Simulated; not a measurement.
# Re: response to strain, part 2 of 2

Re is deformed so: equal xx and yy strain of +1 %. What stress and forces result, by LAPW, PAW and all-electron datasets made for the crystal?

DFT PBE; a database cell (COD). «Crystal datasets» are all-electron PAW datasets made for this crystal.

### 5 All-electron PAW on datasets made for the crystal

Input file input.yaml:

```yaml
crystal:
  lattice:
    - [0.0, 1.99475, 1.975]
    - [1.99475, 0.0, 1.975]
    - [1.99475, 1.99475, 0.0]
  atoms:
    - { symbol: Re, position: [0.0, 0.0, 0.0] }
kpoints:
  mp_grid: { grid: [14, 14, 14] }
scf:
  occupations: { method: fermi_dirac, width: 0.03 }
hamiltonian:
  xc: pbe
  pseudopotentials: { kind: all_electron, datasets: crystal }
output:
  forces: true
  stress: true
  eigenvalues: true
  efg: { contact_densities: true }
```

Command:

```bash
$ dft run input.yaml --threads 1 --pin off --max-ram 3072MiB --backend cpu --events-out ev --progress --plain --runs-dir out
```

The program printed:

```text
hamiltonian.pseudopotentials.datasets: crystal makes datasets for this crystal and solves the spheres of its atoms anew in each pass: cutoff 260.0 eV, the density's 1040.0 eV; for an error of 0.50 meV an atom under PBE, 0.5 meV for the cell; an energy difference from a run of another recipe may be off by several times the error for the cell, under r2SCAN by more, where some 0.1 meV an atom stays at smaller errors; Re in spheres of 1.376 Å, 15 of its electrons in bands, 14 on its site; only band paths and densities of states list, in semicore columns, the levels of the semicore shells that are solved separately: 4f of Re
Re: output.efg is read without spin–orbit coupling, which moves field gradients at and beside such atoms by some per cent and up to a factor of two; PAW files take it under magnetization.noncollinear and magnetization.spin_orbit
Engine: dft
Pseudopotentials: kind: all_electron
Pseudopotential: Re, paw, valence charge 29, recommended cutoff 260 eV (normal), Koelling and Harmon's equation, gaussian nucleus
Functional definition: PBE
  parameter kappa = 0.804
  parameter beta = 0.06672455060314922
  exchange = pbe_x(kappa = kappa, mu = beta*pi^2/3)
  correlation = pbe_c(beta = beta)
Crystal: 1 atoms, lattice volume = 15.717 Å³
Basis set: ecut = 260 eV, 169 PW (Γ), exchange–correlation on 30×30×30 points (8 copies of the dense FFT grid, shifted against one another)
Bands: 12, of which v1, the nominal top of the filled ones, is band 8 counted from 1 (7 counted from 0)
Symmetry: 16 space group operations
Space group: I4/mmm (ITA 139), of the structure as read, at distance tolerance 2.5e-5 Å
k-points: 244 of 2744
Non-local potential: Re, projectors of the file, l = 0: 2, l = 1: 2, l = 2: 2
PAW form: soft (Blöchl's): semilocal exchange-correlation on the pseudo side does not see the compensation charge
PAW one-centre angular grid: Re, 590 points (default); XC on its mesh's 1821 points in the sphere
Initial density: superposition of atomic densities (neutral atoms: chi_scale 0, normalization atom)
Initial wavefunctions: pseudopotential atomic-orbital guess
Functional: x = pbe(κ = 0.804, μ = 0.2195149727645171), c = pbe(β = 0.06672455060314922)
iter 1 solved again at ethr=1.62e-2 eV; its pass at ethr=1.00e-1 eV (dr2=2.43e0 eV) is discarded
SCF iter   1: F=—  HF=-454153.612568 eV  |F-HF|=—  |Δ(HF+E_count)|=         —  Δρ=1.21e-1  dr2=2.48e0  ethr=1.62e-2  ⟨swp⟩=2.1  Hψ=15542  notcnv=0
preconditioner: auto → none  [metal: Δε(μ)=0.009 eV  Ē_g=10.971 eV  σ=0.030 eV  W_gap=0.08  n_scr=0 (ndim 8)  ℏωp=24.8 eV  f_vac=0.000  D(μ)=1.63/eV (n_scr^D=14)]
iter 2 solved again at ethr=4.91e-4 eV; its pass at ethr=1.62e-2 eV (dr2=7.37e-2 eV) is discarded
SCF iter   2: F=—  HF=-454152.888745 eV  |F-HF|=—  |Δ(HF+E_count)|=   7.24e-1  Δρ=2.38e-2  dr2=7.29e-2  ethr=4.91e-4  ⟨swp⟩=2.6  Hψ=12414  notcnv=0  defer=29
SCF iter   3: F=—  HF=-454152.859062 eV  |F-HF|=—  |Δ(HF+E_count)|=   2.97e-2  Δρ=5.57e-3  dr2=2.93e-3  ethr=4.86e-4  ⟨swp⟩=2.1  Hψ=5892  notcnv=0  defer=25
SCF iter   4: F=—  HF=-454152.858139 eV  |F-HF|=—  |Δ(HF+E_count)|=   9.24e-4  Δρ=1.22e-3  dr2=1.76e-4  ethr=1.96e-5  ⟨swp⟩=2.5  Hψ=7383  notcnv=0  defer=1
SCF iter   5: F=—  HF=-454152.858791 eV  |F-HF|=—  |Δ(HF+E_count)|=   6.52e-4  Δρ=2.00e-4  dr2=1.99e-6  ethr=1.17e-6  ⟨swp⟩=2.6  Hψ=6649  notcnv=0
SCF iter   6: F=—  HF=-454152.858790 eV  |F-HF|=—  |Δ(HF+E_count)|=   3.84e-7  Δρ=5.32e-5  dr2=1.13e-7  ethr=1.33e-8  ⟨swp⟩=2.2  Hψ=4831  notcnv=0
SCF iter   7: F=-454152.858791 eV  HF=-454152.858791 eV  |F-HF|=5.82e-10  |Δ(HF+E_count)|=   6.07e-8  Δρ=3.47e-6  dr2=9.72e-10  ethr=7.50e-10  ⟨swp⟩=2.0  Hψ=4785  notcnv=0
SCF 1 converged in 7 iterations: F = -454152.858800 eV  dr2 = 9.72e-10
  Residual-converged pass: ⟨swp⟩=3.0  Hψ=6188  notcnv=0  max |occ|·‖R‖ = 3.7e-6 eV (tolerance 3.7e-6 eV)  dr2=9.39e-10  dr2_onsite=1.36e-9  max |Δocc| = 5.4e-10
SCF converged after 7 iterations
Free energy (F): -454152.858800 eV
Harris-Foulkes:  -454152.858800 eV  (|F-HF|=5.82e-10)
Internal energy: -454152.854672 eV  (E = F + TS)
E sigma→0 (E₀):  -454152.856736 eV
Entropy (-TS):   -0.004128 eV (-4.128 meV/atom)
Past the cutoff: the bands carry plane waves up to 1.75 times it, of which those up to 1.5 times it add -0.000410 eV an atom, each by itself; the spheres take 0.000270 eV an atom off the energy for waves past 1.75 times it
By the cutoff:   a pressure is off by up to 0.007 GPa (1.2 times the spheres' own share and the shells' term, over an atom's volume, and 0.004 GPa: a bound that held against runs at twice the plane waves)
Past the cutoffs: a stress includes 0.0005 GPa for waves and charges beyond them, in addition to the slope of what the spheres take
In the spheres:  the bands' charges fall short by 5.5e-7 e at most (sound up to 1e-3), those of shells solved beside the bands by 2.3e-7 e (sound up to 5e-4)
Fermi energy:    28.830628 eV
--- Per-component energies (eV) ---
  The terms above E_closure are by the made datasets' own strengths, without shells solved beside the bands.
--- Forces (eV/Å), atoms counted from 1 ---
  atom   1  Re     0.00000000    -0.00000000     0.00000000
  max |Σ_I F_I| component: 1.71e-31 eV/Å
--- Stress (GPa, compression-positive) ---
      -15.687766       0.000000      -0.000000
        0.000000     -15.687766      -0.000000
       -0.000000      -0.000000     -13.980025
  P = ⅓ Tr σ = -15.1185 GPa (-151.185 kbar)
  It holds what live shells' own plane waves past their cutoff add
--- PAW observables at the nuclei: V_zz in 10²¹ V/m², potentials from the cell's mean, atoms counted from 1 ---
  atom   1  Re V_zz =    +1.253639   η = 0.0000   by run symmetry: allowed
            electrostatic potential = -15141.686223 V   contact ρ = 9538621.104020 e/Å³
--- Band table (eV; the first three rows and the last of 244) ---
  k-point 0: bands = ["-51.2372", "-12.6056", "-12.6056", "-12.6047", "19.1608", "27.0653", "27.0653", "27.2014", "29.9227", "30.1006"]
  k-point 1: bands = ["-51.2329", "-12.6561", "-12.6126", "-12.6113", "19.3827", "26.9513", "27.1654", "27.2682", "29.8481", "30.0172"]
  k-point 2: bands = ["-51.2210", "-12.7970", "-12.6323", "-12.6290", "20.0088", "26.6156", "27.3932", "27.4943", "29.7321", "29.8709"]
  k-point 243: bands = ["-51.1193", "-13.5230", "-12.9740", "-12.9740", "22.5748", "23.3826", "31.4804", "32.2741", "33.0058", "33.0058"]
```

Run time: 23 s. Hardware: 1 thread of Arm Neoverse V1, shared host; peak memory 0.66 GiB.

This run gives: pressure -15.12 GPa; no gap; Vzz Re 1.25 (η = 0.00) (10²¹ V/m²).

### 6 Side by side

Stress (GPa, compression positive):

| method | xx | yy | zz | yz | xz | xy |
| --- | --- | --- | --- | --- | --- | --- |
| LAPW | -15.69 | -15.69 | -13.98 | 0.00 | 0.00 | 0.00 |
| PAW | -15.81 | -15.81 | -14.11 | 0.00 | 0.00 | 0.00 |
| crystal datasets | -15.69 | -15.69 | -13.98 | 0.00 | 0.00 | 0.00 |

| method | pressure (GPa) | Vzz Re (10²¹ V/m²) | SCF cycles, all passes |
| --- | --- | --- | --- |
| LAPW | -15.12 | – | 8 |
| PAW | -15.24 | 1.28 | 6 |
| crystal datasets | -15.12 | 1.25 | 7 |

### 7 Outcome

What follows sums up all 2 parts.

| quantity | value |
| --- | --- |
| pressure | LAPW -15.12, PAW -15.24, crystal datasets -15.12 GPa |
| largest shear or deviatoric stress (LAPW) | 1.14 GPa |

In words: The largest part of the stress beyond the pressure is 1.14 GPa in size, in the zz component. No run of the undeformed cell stands beside it, so the pressure holds what the given cell had before the change. PAW: stress within 0.13 GPa of LAPW. Crystal datasets: stress within 0.01 GPa of LAPW. Spin-orbit coupling is left out, though the cell holds Re; in elements this heavy it can shift bands and gaps by tenths of an eV.
